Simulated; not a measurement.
**N: straining the crystal, equal strain of all cell vectors**

Aim: apply equal strain of all cell vectors to N from -4.5 to +4.5 %, where the shape is held and the atoms relax, and follow energy, stress and any gap.

Method: DFT r2SCAN, scalar-relativistic, plane waves, PAW.

4 further runs of the same task are left out: 1 that didn't finish, 3 set aside as unsound or not needed.

### 1 The starting structure

Symmetry: P6_3/mmc, No. 194, hexagonal system. Conventional cell: a = 2.564 Å, b = 2.564 Å, c = 2.441 Å, α = 90.00°, β = 90.00°, γ = 120.00°. Around N (site symmetry -6m2) lie 6 N at 1.92 Å.

Coordinates:

```xyz
2
Lattice="2.5642 0.0000 0.0000 -1.2821 2.2206 0.0000 0.0000 0.0000 2.4407" Properties=species:S:1:pos:R:3 pbc="T T T"
N     1.2821    0.7402    0.6102
N     0.0000    1.4804    1.8305
```

It goes back to an entry of the Materials Project, which need not be the stable form.

This cell was relaxed beforehand with the same method: volume 6.95 Å³/atom, gap on the mesh none (metal).

### 2 The unstrained reference

Input file input.yaml:

```yaml
crystal:
  lattice:
    - [2.5641627292, 0.0, 0.0]
    - [-1.2820813646, 2.2206300629, 0.0]
    - [0.0, 0.0, 2.4406973231]
  atoms:
    - { symbol: "N", position: [0.6666666667, 0.3333333333, 0.25] }
    - { symbol: "N", position: [0.3333333333, 0.6666666667, 0.75] }
basis:
  ecutwfc: 500
kpoints:
  mp_grid: { grid: [24, 24, 22] }
hamiltonian:
  xc: r2scan
scf:
  occupations: { method: gaussian, width: 0.1 }
output:
  forces: true
  stress: true
  eigenvalues: true
```

Command:

```bash
$ dft run input.yaml --threads 1 --pin off --max-ram 1331MiB --backend cpu --events-out ev --progress --plain --runs-dir out
```

The program printed, cut to the lines that bear on the results:

```text
Warning: RAYON_NUM_THREADS=1 ignored (pool sized by the plan → 1); use --threads N
[...]
Pseudopotentials: kind: paw
Pseudopotential: N, paw, valence charge 5, recommended cutoff 500 eV (meta_gga), N.paw
Functional definition: r2SCAN
[...]
Crystal: 2 atoms, lattice volume = 13.897 Å³
Basis set: ecut = 500 eV, 369 PW (Γ), exchange–correlation on 80×80×72 points (64 copies of the dense FFT grid, shifted against one another)
Bands: 9, of which v1, the nominal top of the filled ones, is band 5 counted from 1 (4 counted from 0)
Symmetry: 24 space group operations
Space group: P63/mmc (ITA 194), of the structure as read, at distance tolerance 2.4e-5 Å
k-points: 732 of 12672
[...]
SCF iter   1: F=—  HF=-761.875103 eV  |F-HF|=—  |Δ(HF+E_count)|=         —  Δρ=1.51e-2  dr2=1.08e-2  dr2_τ=1.35e-2  ethr=1.77e-3  ⟨swp⟩=5.1  Hψ=40037  notcnv=0
[...]
SCF iter   6: F=-761.904782 eV  HF=-761.904782 eV  |F-HF|=1.14e-13  |Δ(HF+E_count)|=   1.73e-9  Δρ=1.60e-6  dr2=1.76e-10  dr2_τ=1.25e-11  ethr=1.70e-11  ⟨swp⟩=1.5  Hψ=20538  notcnv=0
[...]
SCF converged after 6 iterations
Free energy (F): -761.904782 eV
[...]
E sigma→0 (E₀):  -761.903070 eV
Entropy (-TS):   -0.003425 eV (-1.713 meV/atom)
Fermi energy:    9.541819 eV
[...]
--- Forces (eV/Å), atoms counted from 1 ---
  atom   1  N      0.00000000    -0.00000000     0.00000000
  atom   2  N     -0.00000000     0.00000000     0.00000000
[...]
--- Stress (GPa, compression-positive) ---
        0.174866      -0.000000       0.000000
       -0.000000       0.174866       0.000000
        0.000000       0.000000      -0.305992
  P = ⅓ Tr σ = 0.0146 GPa (0.146 kbar)
--- Band table (eV; the first three rows and the last of 732) ---
  k-point 0: bands = ["-13.2996", "2.9683", "4.9502", "6.8823", "6.8823", "12.3999", "12.3999", "15.9120", "25.1929"]
[...]
```

Wall time 21 s (1 thread of Arm Neoverse N1, shared host); peak memory 0.41 GiB.

The crystal is set up in a cell of 2 atoms whose axes suit the strains; its energy is the zero of the series.

### 3 At -1.5 %

input.yaml, as its differences from that of step 2:

```diff
@@ -2,5 +2,5 @@
   lattice:
-    - [2.5641627292, 0.0, 0.0]
-    - [-1.2820813646, 2.2206300629, 0.0]
-    - [0.0, 0.0, 2.4406973231]
+    - [2.5257002883, 0.0, 0.0]
+    - [-1.2628501441, 2.187320612, 0.0]
+    - [0.0, 0.0, 2.4040868632]
   atoms:
```

Command:

```bash
$ dft run input.yaml --threads 1 --pin off --max-ram 1331MiB --backend cpu --events-out ev --progress --plain --runs-dir out
```

The program printed, cut to the lines that bear on the results:

```text
Warning: RAYON_NUM_THREADS=1 ignored (pool sized by the plan → 1); use --threads N
[...]
[... 3 set-up lines as earlier in the session ...]
[...]
Crystal: 2 atoms, lattice volume = 13.281 Å³
Basis set: ecut = 500 eV, 327 PW (Γ), exchange–correlation on 80×80×72 points (64 copies of the dense FFT grid, shifted against one another)
Bands: 9, of which v1, the nominal top of the filled ones, is band 5 counted from 1 (4 counted from 0)
[... 2 set-up lines as earlier in the session ...]
k-points: 732 of 12672
[...]
SCF iter   1: F=—  HF=-761.848438 eV  |F-HF|=—  |Δ(HF+E_count)|=         —  Δρ=1.52e-2  dr2=9.82e-3  dr2_τ=1.70e-2  ethr=1.77e-3  ⟨swp⟩=5.2  Hψ=39352  notcnv=0
[...]
SCF iter   6: F=-761.885103 eV  HF=-761.885103 eV  |F-HF|=2.16e-11  |Δ(HF+E_count)|=   2.17e-9  Δρ=7.56e-7  dr2=2.20e-11  dr2_τ=3.53e-12  ethr=9.91e-12  ⟨swp⟩=1.3  Hψ=20449  notcnv=0
[...]
SCF converged after 6 iterations
Free energy (F): -761.885103 eV
[...]
E sigma→0 (E₀):  -761.883468 eV
Entropy (-TS):   -0.003270 eV (-1.635 meV/atom)
Fermi energy:    10.407204 eV
[...]
--- Forces (eV/Å), atoms counted from 1 ---
  atom   1  N     -0.00000000    -0.00000000     0.00000000
  atom   2  N      0.00000000     0.00000000     0.00000000
[...]
--- Stress (GPa, compression-positive) ---
        9.443366       0.000000       0.000000
        0.000000       9.443366       0.000000
        0.000000       0.000000      12.913774
  P = ⅓ Tr σ = 10.6002 GPa (106.002 kbar)
--- Band table (eV; the first three rows and the last of 732) ---
  k-point 0: bands = ["-13.1407", "4.1952", "5.5224", "7.5534", "7.5534", "13.3196", "13.3196", "17.0711", "26.0351"]
[...]
```

It took 18 s on 1 thread of Arm Neoverse N1, shared host; peak memory 0.4 GiB.

The cell is held at each strain. Atoms start from the nearest strain of the same sign that is done. Symmetry fixes all atoms here, so a single point is enough.

### 4 At +1.5 %

input.yaml, as its differences from that of step 3:

```diff
@@ -2,5 +2,5 @@
   lattice:
-    - [2.5257002883, 0.0, 0.0]
-    - [-1.2628501441, 2.187320612, 0.0]
-    - [0.0, 0.0, 2.4040868632]
+    - [2.6026251701, 0.0, 0.0]
+    - [-1.3013125851, 2.2539395139, 0.0]
+    - [0.0, 0.0, 2.4773077829]
   atoms:
```

Command:

```bash
$ dft run input.yaml --threads 1 --pin off --max-ram 1331MiB --backend cpu --events-out ev --progress --plain --runs-dir out
```

The program printed, cut to the lines that bear on the results:

```text
Warning: RAYON_NUM_THREADS=1 ignored (pool sized by the plan → 1); use --threads N
[...]
[... 3 set-up lines as earlier in the session ...]
[...]
Crystal: 2 atoms, lattice volume = 14.532 Å³
Basis set: ecut = 500 eV, 393 PW (Γ), exchange–correlation on 80×80×80 points (64 copies of the dense FFT grid, shifted against one another)
Bands: 9, of which v1, the nominal top of the filled ones, is band 5 counted from 1 (4 counted from 0)
[... 2 set-up lines as earlier in the session ...]
k-points: 732 of 12672
[...]
SCF iter   1: F=—  HF=-761.863233 eV  |F-HF|=—  |Δ(HF+E_count)|=         —  Δρ=1.50e-2  dr2=1.19e-2  dr2_τ=1.15e-2  ethr=1.77e-3  ⟨swp⟩=5.0  Hψ=40546  notcnv=0
[...]
SCF iter   6: F=-761.886910 eV  HF=-761.886910 eV  |F-HF|=5.68e-12  |Δ(HF+E_count)|=  9.95e-10  Δρ=7.16e-7  dr2=1.53e-11  dr2_τ=3.19e-12  ethr=1.43e-11  ⟨swp⟩=1.4  Hψ=20456  notcnv=0
[...]
SCF converged after 6 iterations
Free energy (F): -761.886910 eV
[...]
E sigma→0 (E₀):  -761.885005 eV
Entropy (-TS):   -0.003811 eV (-1.905 meV/atom)
Fermi energy:    8.727420 eV
[...]
--- Forces (eV/Å), atoms counted from 1 ---
  atom   1  N      0.00000000    -0.00000000     0.00000000
  atom   2  N     -0.00000000     0.00000000    -0.00000000
[...]
--- Stress (GPa, compression-positive) ---
       -7.413488       0.000000       0.000000
        0.000000      -7.413488       0.000000
        0.000000       0.000000     -11.266489
  P = ⅓ Tr σ = -8.6978 GPa (-86.978 kbar)
--- Band table (eV; the first three rows and the last of 732) ---
  k-point 0: bands = ["-13.4517", "1.8128", "4.4082", "6.2467", "6.2467", "11.5260", "11.5260", "14.8160", "24.3898"]
[...]
```

Wall time 22 s (1 thread of Arm Neoverse N1, shared host); peak memory 0.42 GiB.

### 5 Strain -3.0 %

input.yaml, as its differences from that of step 4:

```diff
@@ -2,5 +2,5 @@
   lattice:
-    - [2.6026251701, 0.0, 0.0]
-    - [-1.3013125851, 2.2539395139, 0.0]
-    - [0.0, 0.0, 2.4773077829]
+    - [2.4872378473, 0.0, 0.0]
+    - [-1.2436189237, 2.154011161, 0.0]
+    - [0.0, 0.0, 2.3674764034]
   atoms:
```

Command:

```bash
$ dft run input.yaml --threads 1 --pin off --max-ram 1331MiB --backend cpu --events-out ev --progress --plain --runs-dir out
```

The program printed, cut to the lines that bear on the results:

```text
Warning: RAYON_NUM_THREADS=1 ignored (pool sized by the plan → 1); use --threads N
[...]
[... 3 set-up lines as earlier in the session ...]
[...]
Crystal: 2 atoms, lattice volume = 12.684 Å³
Basis set: ecut = 500 eV, 327 PW (Γ), exchange–correlation on 80×80×72 points (64 copies of the dense FFT grid, shifted against one another)
Bands: 9, of which v1, the nominal top of the filled ones, is band 5 counted from 1 (4 counted from 0)
[... 1 set-up line as earlier in the session ...]
Space group: P63/mmc (ITA 194), of the structure as read, at distance tolerance 2.3e-5 Å
k-points: 732 of 12672
[...]
SCF iter   1: F=—  HF=-761.778465 eV  |F-HF|=—  |Δ(HF+E_count)|=         —  Δρ=1.55e-2  dr2=9.09e-3  dr2_τ=2.24e-2  ethr=1.77e-3  ⟨swp⟩=5.1  Hψ=39120  notcnv=0
[...]
SCF iter   6: F=-761.823009 eV  HF=-761.823009 eV  |F-HF|=1.32e-11  |Δ(HF+E_count)|=   2.08e-9  Δρ=5.30e-7  dr2=1.22e-11  dr2_τ=1.53e-12  ethr=8.55e-12  ⟨swp⟩=1.3  Hψ=20469  notcnv=0
[...]
SCF converged after 6 iterations
Free energy (F): -761.823009 eV
[...]
E sigma→0 (E₀):  -761.821351 eV
Entropy (-TS):   -0.003316 eV (-1.658 meV/atom)
Fermi energy:    11.321153 eV
[...]
--- Forces (eV/Å), atoms counted from 1 ---
  atom   1  N     -0.00000000     0.00000000     0.00000000
  atom   2  N      0.00000000    -0.00000000    -0.00000000
[...]
--- Stress (GPa, compression-positive) ---
       20.243549      -0.000000       0.000000
       -0.000000      20.243549       0.000000
        0.000000       0.000000      28.762065
  P = ⅓ Tr σ = 23.0831 GPa (230.831 kbar)
--- Band table (eV; the first three rows and the last of 732) ---
  k-point 0: bands = ["-12.9756", "5.4966", "6.1257", "8.2610", "8.2610", "14.2867", "14.2867", "18.2960", "26.9184"]
[...]
```

Run time: 18 s. Hardware: 1 thread of Arm Neoverse N1, shared host; peak memory 0.4 GiB.

### 6 Strain +3.0 %

input.yaml, as its differences from that of step 5:

```diff
@@ -2,5 +2,5 @@
   lattice:
-    - [2.4872378473, 0.0, 0.0]
-    - [-1.2436189237, 2.154011161, 0.0]
-    - [0.0, 0.0, 2.3674764034]
+    - [2.6410876111, 0.0, 0.0]
+    - [-1.3205438055, 2.2872489648, 0.0]
+    - [0.0, 0.0, 2.5139182428]
   atoms:
```

Command:

```bash
$ dft run input.yaml --threads 1 --pin off --max-ram 1331MiB --backend cpu --events-out ev --progress --plain --runs-dir out
```

The program printed, cut to the lines that bear on the results:

```text
Warning: RAYON_NUM_THREADS=1 ignored (pool sized by the plan → 1); use --threads N
[...]
[... 3 set-up lines as earlier in the session ...]
[...]
Crystal: 2 atoms, lattice volume = 15.186 Å³
Basis set: ecut = 500 eV, 405 PW (Γ), exchange–correlation on 80×80×80 points (64 copies of the dense FFT grid, shifted against one another)
Bands: 9, of which v1, the nominal top of the filled ones, is band 5 counted from 1 (4 counted from 0)
[... 1 set-up line as earlier in the session ...]
Space group: P63/mmc (ITA 194), of the structure as read, at distance tolerance 2.5e-5 Å
k-points: 732 of 12672
[...]
SCF iter   1: F=—  HF=-761.817430 eV  |F-HF|=—  |Δ(HF+E_count)|=         —  Δρ=1.48e-2  dr2=1.27e-2  dr2_τ=1.08e-2  ethr=1.77e-3  ⟨swp⟩=5.0  Hψ=40818  notcnv=0
[...]
SCF iter   6: F=-761.836234 eV  HF=-761.836234 eV  |F-HF|=2.05e-12  |Δ(HF+E_count)|=  9.52e-10  Δρ=3.94e-7  dr2=7.29e-12  dr2_τ=2.06e-12  ethr=1.26e-11  ⟨swp⟩=1.4  Hψ=20322  notcnv=0
[...]
SCF converged after 6 iterations
Free energy (F): -761.836234 eV
[...]
E sigma→0 (E₀):  -761.834265 eV
Entropy (-TS):   -0.003939 eV (-1.970 meV/atom)
Fermi energy:    7.964339 eV
[...]
--- Forces (eV/Å), atoms counted from 1 ---
  atom   1  N      0.00000000    -0.00000000     0.00000000
  atom   2  N     -0.00000000     0.00000000     0.00000000
[...]
--- Stress (GPa, compression-positive) ---
      -13.673266      -0.000000       0.000000
       -0.000000     -13.673266       0.000000
        0.000000       0.000000     -20.271315
  P = ⅓ Tr σ = -15.8726 GPa (-158.726 kbar)
--- Band table (eV; the first three rows and the last of 732) ---
  k-point 0: bands = ["-13.5976", "0.7244", "3.8947", "5.6445", "5.6445", "10.6955", "10.6955", "13.7793", "23.6233"]
[...]
```

It took 22 s on 1 thread of Arm Neoverse N1, shared host; peak memory 0.42 GiB.

[end of part 1 of 2]
